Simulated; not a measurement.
# AlGaAs2: rattled cells

Aim: for AlGaAs2, compute energies and forces of randomly disturbed cells.

Program: an electronic-structure code. Level of theory: DFT PBEsol, scalar-relativistic, plane waves, PAW. These are calculated values, not measurements.

## 1. Starting point

It takes space group R3m (No. 160, trigonal). The conventional cell has a = 4.011 Å, b = 4.011 Å, c = 19.638 Å, α = 90.00°, β = 90.00°, γ = 120.00°. Al (site symmetry 3m) is surrounded by 4 As at 2.45 to 2.46 Å. Ga (site symmetry 3m) has 4 As at 2.46 Å in its first shell of neighbours. Around As (site symmetry 3m) lie 1 Al at 2.46 Å and 3 Ga at 2.46 Å. As (site symmetry 3m) has 3 Al at 2.45 Å and 1 Ga at 2.46 Å in its first shell of neighbours.

Coordinates:

```cif
data_structure
_symmetry_space_group_name_H-M 'R3m:H'
_symmetry_Int_Tables_number 160
_cell_length_a 4.0113
_cell_length_b 4.0113
_cell_length_c 19.6376
_cell_angle_alpha 90.000
_cell_angle_beta 90.000
_cell_angle_gamma 120.000
_cell_volume 273.65
loop_
_atom_site_label
_atom_site_type_symbol
_atom_site_symmetry_multiplicity
_atom_site_Wyckoff_symbol
_atom_site_fract_x
_atom_site_fract_y
_atom_site_fract_z
_atom_site_occupancy
Al1 Al 3 a 0.00000 0.00000 0.00024 1
Ga1 Ga 3 a 0.33333 0.66667 0.16654 1
As1 As 3 a 0.66667 0.33333 0.20849 1
As2 As 3 a 0.33333 0.66667 0.04140 1
```

It goes back to an entry of the Materials Project, which need not be the stable form.

No relaxation comes first: the listed cell is the starting point.

## 2. Zero of energy

Reference values: F = -13895.2903 eV; pressure -0.13 GPa; largest force 0.039 eV/Å; gap on the mesh 0.81 eV. It was computed beforehand with the settings of the runs below.

## 3. Next: rattled cells

All atoms are moved at random with no net shift, in some cells together with a random strain.

## 4. rms move = 0.447 Å

input.yaml

```yaml
crystal:
  lattice:
    - [1.8710371981, 1.1238693394, 6.3312794841]
    - [-2.3523774703, 1.0071512009, 6.4994099587]
    - [-0.3417510091, -2.2133720078, 6.4299127375]
  atoms:
    - { symbol: Al, position: [1.004718889, 0.9785538091, 1.0783107726] }
    - { symbol: Ga, position: [0.4860534281, 0.5494808042, 0.5003108029] }
    - { symbol: As, position: [0.0938415396, 0.0313938124, 0.1824541204] }
    - { symbol: As, position: [0.6653871434, 0.6905725744, 0.4889253041] }
basis:
  ecutwfc: 420
kpoints:
  mp_grid: { grid: [12, 12, 12] }
hamiltonian:
  xc: pbesol
scf:
  occupations: { method: gaussian, width: 0.05 }
output:
  forces: true
  stress: true
  eigenvalues: true
  write_density: true
  write_potential: true
  elf: true
  volumetric_format: npy
```

Started as:

```
$ dft run input.yaml --threads 2 --pin off --max-ram 5120MiB --backend cpu --events-out ev --progress --plain --runs-dir out
```

Log:

```text
Warning: RAYON_NUM_THREADS=2 ignored (pool sized by the plan → 2); use --threads N
basis.fft_grid_basis auto: the FFT boxes are laid along the combinations [[1, -1, 0], [1, 0, 0], [0, -1, 1]] of the cell's own vectors, 4.228, 6.697 and 3.797 Å long. The dense box has 30×45×27 points. Along the cell's own vectors, as sized, it would have 45×48×48, 2.84 times as many. basis.fft_grid_basis: typed keeps the cell's own vectors: state it where this run's energies or levels are differenced outside the engine with another run's, or held beside a run that keeps those vectors. Those combinations have planes normal to reciprocal vector 3, as the cell's own vectors have. Each planar average written beside output.write_density, output.write_potential has a row for each plane of the box: 27. The volumetric files lie along those combinations, not along the cell's own vectors: a cube or XSF file states them, and fields.json those of NumPy files.
Engine: dft, aarch64-unknown-linux-gnu
Pseudopotentials: kind: paw
Pseudopotential: Al, paw, valence charge 3, recommended cutoff 420 eV (normal), Al.paw
Pseudopotential: Ga, paw, valence charge 13, recommended cutoff 420 eV (normal), Ga.paw
Pseudopotential: As, paw, valence charge 15, recommended cutoff 420 eV (normal), As.paw
Functional definition: PBEsol
  exchange = pbesol_x
  correlation = pbesol_c
Crystal: 4 atoms, lattice volume = 88.680 Å³
Basis set: ecut = 420 eV, 1731 PW (Γ), FFT grids on a1−a2, a1, −a2+a3, exchange–correlation on 60×90×54 points (8 copies of the dense FFT grid, shifted against one another)
Bands: 28, of which v1, the nominal top of the filled ones, is band 23 counted from 1 (22 counted from 0)
Symmetry: 1 space group operations
Space group: P1 (ITA 1), of the structure as read, at distance tolerance 4.5e-5 Å
k-points: 868 of 1728 (time reversal used)
Non-local potential: Al, projectors of the file, l = 0: 2, l = 1: 2, l = 2: 1
Non-local potential: Ga, projectors of the file, l = 0: 2, l = 1: 2, l = 2: 3, l = 3: 1
Non-local potential: As, projectors of the file, l = 0: 2, l = 1: 2, l = 2: 3, l = 3: 1
PAW form: soft (Blöchl's): semilocal exchange-correlation on the pseudo side does not see the compensation charge
PAW frozen core: Al, regenerated for the run's functional, and the local potential with it (the file was generated under x = pbe(κ = 0.804, μ = 0.2195149727645171), c = pbe(β = 0.06672455060314922))
PAW frozen core: Ga, regenerated for the run's functional, and the local potential with it (the file was generated under x = pbe(κ = 0.804, μ = 0.2195149727645171), c = pbe(β = 0.06672455060314922))
PAW frozen core: As, regenerated for the run's functional, and the local potential with it (the file was generated under x = pbe(κ = 0.804, μ = 0.2195149727645171), c = pbe(β = 0.06672455060314922))
PAW one-centre angular grid: Al, 110 points (default); XC on 64 Gauss nodes
PAW one-centre angular grid: Ga, 590 points (default); XC on 64 Gauss nodes
PAW one-centre angular grid: As, 590 points (default); XC on 64 Gauss nodes
Initial density: superposition of atomic densities (neutral atoms: chi_scale 0, normalization atom), corrected by the library's trained network
Initial wavefunctions: pseudopotential atomic-orbital guess
Functional: x = pbesol(κ = 0.804, μ = 0.12345679012345678), c = pbesol(β = 0.046)
SCF iter   1: F=—  HF=-13882.647848 eV  |F-HF|=—  |Δ(HF+E_count)|=         —  Δρ=5.13e-3  dr2=3.28e-2  ethr=1.77e-3  ⟨swp⟩=7.0  Hψ=114087  notcnv=0
preconditioner: auto → Resta (q_TF=auto, 2.446 Å⁻¹)  ε∞=3.5  [insulator: Δε(μ)=0.050 eV  Ē_g=12.633 eV  σ=0.050 eV  W_gap=0.50  n_scr=24 (ndim 8)  ℏωp=20.1 eV  f_vac=0.019  D(μ)=0.23/eV (n_scr^D=0)  ε∞_Penn≈3.5]
SCF iter   2: F=—  HF=-13882.640711 eV  |F-HF|=—  |Δ(HF+E_count)|=   7.14e-3  Δρ=2.60e-3  dr2=6.05e-3  ethr=7.14e-5  ⟨swp⟩=2.9  Hψ=52852  notcnv=0  defer=833
preconditioner: auto → Kerker (q_TF=auto, 2.446 Å⁻¹)  [metal: Δε(μ)=0.014 eV  Ē_g=12.680 eV  σ=0.050 eV  W_gap=0.15  n_scr=24 (ndim 8)  ℏωp=20.1 eV  f_vac=0.018  D(μ)=0.39/eV (n_scr^D=0)]
SCF iter   3: F=—  HF=-13882.639670 eV  |F-HF|=—  |Δ(HF+E_count)|=   1.04e-3  Δρ=9.38e-4  dr2=9.66e-4  ethr=1.31e-5  ⟨swp⟩=2.0  Hψ=34733  notcnv=0  defer=833
SCF iter   4: F=—  HF=-13882.639504 eV  |F-HF|=—  |Δ(HF+E_count)|=   1.67e-4  Δρ=4.17e-4  dr2=2.88e-4  ethr=2.10e-6  ⟨swp⟩=2.0  Hψ=37393  notcnv=0  defer=833
SCF iter   5: F=—  HF=-13882.639478 eV  |F-HF|=—  |Δ(HF+E_count)|=   2.60e-5  Δρ=1.57e-4  dr2=5.98e-5  ethr=6.27e-7  ⟨swp⟩=2.0  Hψ=34754  notcnv=0  defer=833
SCF iter   6: F=—  HF=-13882.639465 eV  |F-HF|=—  |Δ(HF+E_count)|=   1.24e-5  Δρ=8.05e-5  dr2=1.49e-5  ethr=1.30e-7  ⟨swp⟩=2.0  Hψ=42893  notcnv=0  defer=833
SCF iter   7: F=—  HF=-13882.639465 eV  |F-HF|=—  |Δ(HF+E_count)|=   4.06e-7  Δρ=3.52e-5  dr2=3.70e-6  ethr=3.23e-8  ⟨swp⟩=2.0  Hψ=42913  notcnv=0  defer=833
SCF iter   8: F=—  HF=-13882.639465 eV  |F-HF|=—  |Δ(HF+E_count)|=   3.20e-7  Δρ=1.33e-5  dr2=4.40e-7  ethr=8.05e-9  ⟨swp⟩=3.0  Hψ=43433  notcnv=0  defer=833
SCF iter   9: F=—  HF=-13882.639465 eV  |F-HF|=—  |Δ(HF+E_count)|=   7.76e-9  Δρ=6.37e-6  dr2=1.39e-7  ethr=2.17e-10  ⟨swp⟩=14.0  Hψ=211906  notcnv=0
SCF iter  10: F=-13882.639464 eV  HF=-13882.639464 eV  |F-HF|=4.47e-10  |Δ(HF+E_count)|=   6.69e-8  Δρ=3.72e-6  dr2=2.32e-8  ethr=2.17e-10  ⟨swp⟩=8.1  Hψ=160135  notcnv=0
SCF 1 converged in 10 iterations: F = -13882.639464 eV  dr2 = 2.32e-8
SCF converged after 10 iterations
Free energy (F): -13882.639464 eV
Harris-Foulkes:  -13882.639464 eV  (|F-HF|=4.47e-10)
Internal energy: -13882.638875 eV  (E = F + TS)
E sigma→0 (E₀):  -13882.639170 eV
Entropy (-TS):   -0.000589 eV (-0.147 meV/atom)
Fermi energy:    7.514644 eV
--- Per-component energies (eV) ---
  E_band       = -608.297335
  E_kinetic    = 360.491406
  E_local      = -6420.859127  (includes V_loc(G=0)·N_el)
  E_nonlocal   = -897.317426
  E_hartree    = 3274.332886
  E_xc         = -271.204872
  E_vxc        = -252.662775  (∫ρ·V_xc dr)
  E_paw        = -5988.025186  (= ΣΔE_a)
  E_vpaw       = 53.389587  (= ΣTr[D̂ρ^β])
  E_aug_tail   = -0.000107  (compensation charges beyond the density's cutoff)
  E_ewald      = -3942.871423
  E_core_change = 2.814974  (= ΣΔE_core)
  E_smearing   = -0.000589  (= −TS)
  E_closure    = 0.000000  (closes the sum)
  Σ components = -13882.639464   (vs F -13882.639464, Δ=0.00e0)
--- Forces (eV/Å), atoms counted from 1 ---
  atom   1  Al    -0.24478603     5.54678587   -34.91667981
  atom   2  Ga     0.37991830    -1.44763424    -6.16495592
  atom   3  As    -0.36929296    -0.86820103    37.21696353
  atom   4  As     0.23414731    -3.23094721     3.86472409
  max |Σ_I F_I| component: 5.19e-5 eV/Å
--- Stress (GPa, compression-positive) ---
       -3.363116      -0.381177       3.015278
       -0.381180       7.814471       5.687134
        3.015267       5.687136     125.867995
  P = ⅓ Tr σ = 43.4398 GPa (434.398 kbar)
--- Band table (eV; the first three rows and the last of 868) ---
  k-point 0: bands = ["-28.8404", "-28.6048", "-28.5674", "-28.1903", "-28.1890", "-27.6171", "-27.5427", "-27.5191", "-27.4069", "-27.4053", "-8.4169", "-8.1270", "-8.1009", "-8.0417", "-8.0254", "-5.6742", "-3.6261", "-0.2943", "5.2571", "5.8964", "6.4653", "6.9971", "7.4138", "8.4704", "10.0057", "10.8743", "11.3285", "12.1594"]
  k-point 1: bands = ["-28.8404", "-28.6048", "-28.5675", "-28.1902", "-28.1889", "-27.6171", "-27.5427", "-27.5191", "-27.4068", "-27.4053", "-8.4155", "-8.1282", "-8.1018", "-8.0410", "-8.0252", "-5.6150", "-3.5923", "-0.2286", "5.0767", "5.7455", "6.0191", "6.8259", "7.3920", "8.5483", "10.3077", "10.7696", "11.4012", "12.3998"]
  k-point 2: bands = ["-28.8403", "-28.6049", "-28.5675", "-28.1903", "-28.1885", "-27.6170", "-27.5427", "-27.5191", "-27.4065", "-27.4052", "-8.4119", "-8.1319", "-8.1036", "-8.0405", "-8.0233", "-5.4436", "-3.4996", "-0.0406", "4.4926", "5.2302", "5.5672", "6.3849", "6.9609", "8.7753", "10.2225", "11.1245", "11.6743", "12.6592"]
  k-point 867: bands = ["-28.8404", "-28.6048", "-28.5674", "-28.1903", "-28.1890", "-27.6171", "-27.5427", "-27.5191", "-27.4069", "-27.4053", "-8.4106", "-8.1264", "-8.1010", "-8.0419", "-8.0254", "-5.3045", "-4.5020", "1.7657", "2.8505", "5.6986", "6.2926", "6.9593", "7.4577", "9.5926", "10.1692", "11.1485", "11.4233", "12.4877"]
```

Wall time 3.2 min (2 threads of Arm Neoverse V1, shared host); peak memory 1.6 GiB.

Density in a lattice plane of the grid's cell (edges 6.70 and 3.80 Å, at 0.943 of the third edge), which holds Al and Ga.

Ten even steps from '0' (0.05 e/Å³) to '9' (38.82 e/Å³):
```
000000000000000000000000
000000000000000000000000
000000000000000000000000
000000000000000000000000
000000000000242000000000
000000000001594000011000
000000000000231000012100
000000000000000000001000
000000000000000000000000
000000000000000000000000
000000010000000000000000
000000000000000000000000
```
Columns run along the first of these edges and rows up along the second, over one cell in 24 and 12 even steps from the bottom left corner. Atoms in the plane (fractional): Al at (0.06, 0.08), Ga at (0.54, 0.50).

ELF in the same plane.

Values, 6 rows by 12 columns:
```
0.63 0.40 0.76 0.72 0.67 0.61 0.33 0.23 0.20 0.21 0.36 0.57
0.65 0.23 0.15 0.18 0.29 0.26 0.18 0.22 0.44 0.63 0.67 0.77
0.68 0.22 0.15 0.22 0.37 0.26 0.01 0.04 0.51 0.59 0.39 0.65
0.78 0.31 0.72 0.67 0.66 0.47 0.21 0.25 0.58 0.58 0.45 0.74
0.13 0.02 0.72 0.62 0.54 0.67 0.39 0.24 0.46 0.62 0.74 0.86
0.03 0.03 0.73 0.68 0.59 0.65 0.39 0.08 0.06 0.17 0.39 0.49
```
Columns run along the first of these edges and rows up along the second, over one cell in 12 and 6 even steps from the bottom left corner. Atoms in the plane (fractional): Al at (0.06, 0.08), Ga at (0.54, 0.50).

Both are smooth fields of the valence electrons: close to the nuclei they are not physical.

Maxima of ELF outside the ion cores: 0.87 on the Al–As line, 1.0 Å from Al; 0.87 between the atoms, 1.1 Å from Al; 0.79 on the As–Al line, 1.2 Å from As.

## 5. At rms move = 0.058 Å

input.yaml

```yaml
crystal:
  lattice:
    - [1.7806508883, 1.4451116419, 6.4113814606]
    - [-2.139138137, 1.5136857908, 6.5090913887]
    - [-0.1198566694, -1.8947764582, 6.2720105785]
  atoms:
    - { symbol: Al, position: [1.0113995029, 1.0035888794, 0.9944652178] }
    - { symbol: Ga, position: [0.4999679869, 0.4853949221, 0.5069542015] }
    - { symbol: As, position: [0.1158600681, 0.1370004334, 0.1182012414] }
    - { symbol: As, position: [0.6227734422, 0.6240167651, 0.6303803393] }
basis:
  ecutwfc: 420
kpoints:
  mp_grid: { grid: [12, 12, 12] }
hamiltonian:
  xc: pbesol
scf:
  occupations: { method: gaussian, width: 0.05 }
output:
  forces: true
  stress: true
  eigenvalues: true
  write_density: true
  write_potential: true
  elf: true
  volumetric_format: npy
```

Started as:

```
$ dft run input.yaml --threads 2 --pin off --max-ram 5120MiB --backend cpu --events-out ev --progress --plain --runs-dir out
```

Log:

```text
[... 37 lines left out ...]
SCF 1 converged in 7 iterations: F = -13894.882673 eV  dr2 = 2.43e-8
  Residual-converged pass: ⟨swp⟩=1.0  Hψ=27776  notcnv=0  max |occ|·‖R‖ = 6.5e-9 eV (tolerance 1.0e-8 eV)  dr2=2.43e-8  dr2_onsite=1.88e-8  max |Δocc| = 2.1e-18
SCF converged after 7 iterations
Free energy (F): -13894.882673 eV
Harris-Foulkes:  -13894.882673 eV  (|F-HF|=1.95e-8)
Internal energy: -13894.882673 eV  (E = F + TS)
E sigma→0 (E₀):  -13894.882673 eV
Fermi energy:    8.572597 eV
--- Per-component energies (eV) ---
  E_band       = -556.417531
  E_kinetic    = 350.531798
  E_local      = -6209.389400  (includes V_loc(G=0)·N_el)
  E_nonlocal   = -899.556710
  E_hartree    = 3201.925383
  E_xc         = -267.393642
  E_vxc        = -248.555119  (∫ρ·V_xc dr)
  E_paw        = -5990.791432  (= ΣΔE_a)
  E_vpaw       = 46.702036  (= ΣTr[D̂ρ^β])
  E_aug_tail   = -0.000108  (compensation charges beyond the density's cutoff)
  E_ewald      = -4083.023536
  E_core_change = 2.814974  (= ΣΔE_core)
  E_smearing   = -0.000000  (= −TS)
  E_closure    = -0.000000  (closes the sum)
  Σ components = -13894.882673   (vs F -13894.882673, Δ=0.00e0)
--- Forces (eV/Å), atoms counted from 1 ---
  atom   1  Al    -0.18500525    -0.89505422    -1.01292409
  atom   2  Ga    -0.83141782    -0.14526059     0.79365974
  atom   3  As     0.81748498     0.20726664     0.60998100
  atom   4  As     0.19893453     0.83305457    -0.39073477
  max |Σ_I F_I| component: 1.81e-5 eV/Å
--- Stress (GPa, compression-positive) ---
        9.396368       2.825070       0.720377
        2.825069       3.844728      -4.637042
        0.720380      -4.637039       7.418678
  P = ⅓ Tr σ = 6.8866 GPa (68.866 kbar)
--- Band table (eV; the first three rows and the last of 868) ---
  k-point 0: bands = ["-27.0055", "-26.9992", "-26.9753", "-26.9664", "-26.9633", "-26.5591", "-26.5469", "-26.5419", "-26.5234", "-26.5162", "-6.7959", "-6.7424", "-6.7353", "-6.6606", "-6.6456", "-4.7937", "-2.8538", "1.5634", "6.6806", "7.3267", "7.7093", "8.0939", "8.3727", "9.1147", "10.2759", "11.8592", "12.2226", "12.3430"]
  k-point 1: bands = ["-27.0055", "-26.9991", "-26.9753", "-26.9664", "-26.9633", "-26.5591", "-26.5469", "-26.5419", "-26.5233", "-26.5162", "-6.7984", "-6.7417", "-6.7338", "-6.6622", "-6.6455", "-4.7145", "-2.8146", "1.6416", "6.5265", "6.6450", "7.2911", "7.6560", "8.1431", "9.8294", "10.8101", "11.8510", "12.3134", "12.5788"]
  k-point 2: bands = ["-27.0055", "-26.9988", "-26.9752", "-26.9665", "-26.9633", "-26.5590", "-26.5469", "-26.5418", "-26.5229", "-26.5162", "-6.8074", "-6.7383", "-6.7290", "-6.6664", "-6.6449", "-4.4826", "-2.7044", "1.8549", "5.3568", "6.0907", "6.4072", "7.2577", "7.7338", "10.4282", "11.3240", "11.6277", "12.8980", "13.0784"]
  k-point 867: bands = ["-27.0055", "-26.9992", "-26.9753", "-26.9664", "-26.9633", "-26.5591", "-26.5469", "-26.5419", "-26.5234", "-26.5162", "-6.7991", "-6.7423", "-6.7353", "-6.6605", "-6.6455", "-4.3638", "-3.6770", "3.7595", "4.5366", "7.1829", "7.2736", "7.4511", "7.9017", "9.7234", "10.7792", "12.2667", "12.5024", "13.0091"]
```

Run time: 2.4 min. Hardware: 2 threads of Arm Neoverse V1, shared host; peak memory 1.6 GiB.

Density in a lattice plane of the grid's cell (edges 3.92 and 3.85 Å, at 0.009 of the third edge), which holds Al.

Ten even steps from ' ' (0.03 e/Å³) to '@' (0.81 e/Å³):
```
      ..::----------------------------::..      
    ..::--========================----::..      
....::--====++++++******++++++======--::....    
::::--====++++**########**++++====----::........
::----====++**##%%@@@@##**++====----::::........
::::--====++##%%@@@@@@##**++==--::::............
::::--====**##%%@@%%##**==----::::..............
..::----==++**####**++==--::::......        ....
..::::--==++****++++==--::......              ..
..::::--====++====----::....                  ..
..::::----======--::::....                    ..
..::::----------::::....                      ..
..::::--------::::....                        ..
..::::----::::::....                        ....
::::::::::::::......                        ....
....................                    ........
....................                ............
        ......................................  
        ....::::::................::::::....    
      ....::::::::::::::::::::::::::::::..      
```
Columns run along the first of these edges and rows up along the second, over one cell in 24 and 20 even steps from the bottom left corner. Atoms in the plane (fractional): Al at (1.00, 0.99).

ELF in the same plane.

Ten even steps from ' ' (0.01) to '@' (0.86):
```
..    --**@@@@@@@@%%%%####%%%%%%@@@@%%++::    ..
    --##@@@@@@@@%%%%######%%%%@@@@@@%%++::      
  ==##@@@@@@@@%%%%########%%@@@@@@@@%%++::      
==##@@@@@@@@%%############%%@@@@@@@@%%++::..  ..
##%%@@@@@@%%####******####%%%%@@@@%%##==::::::==
##%%%%%%%%####********####%%%%%%%%##++==----==++
####%%######********######%%%%##**++==--::--==++
**##########****##############**++--::::::--==++
++**######################**++==--::......::--==
++**######%%%%%%%%######**++==::....  ....::--==
++####%%%%%%%%%%%%%%##**++--::..        ..::--==
**##%%@@@@@@@@@@%%##**==--::..          ..::--==
##%%@@@@@@@@@@%%##**==--::..            ..::--++
##%%@@@@@@@@%%##**==--::..            ....::==++
##%%%%%%%%%%##**==--::......      ......::--==++
==++++++++++====----::::..........::::::------==
..    ....::----====------------------==----::..
          ..--++++++++++++++++++++++++++--::    
....    ..--**########********########++--..  ..
::..    --**%%%%%%%%##########%%%%%%%%**::    ..
```
Columns run along the first of these edges and rows up along the second, over one cell in 24 and 20 even steps from the bottom left corner. Atoms in the plane (fractional): Al at (1.00, 0.99).

Both are smooth fields of the valence electrons: close to the nuclei they are not physical.

Outside the cores ELF peaks at 0.92 on the Al–As line, 0.9 Å from Al; 0.77 on the As–Ga line, 1.1 Å from As.

(Part 1 of 2 ends here.)
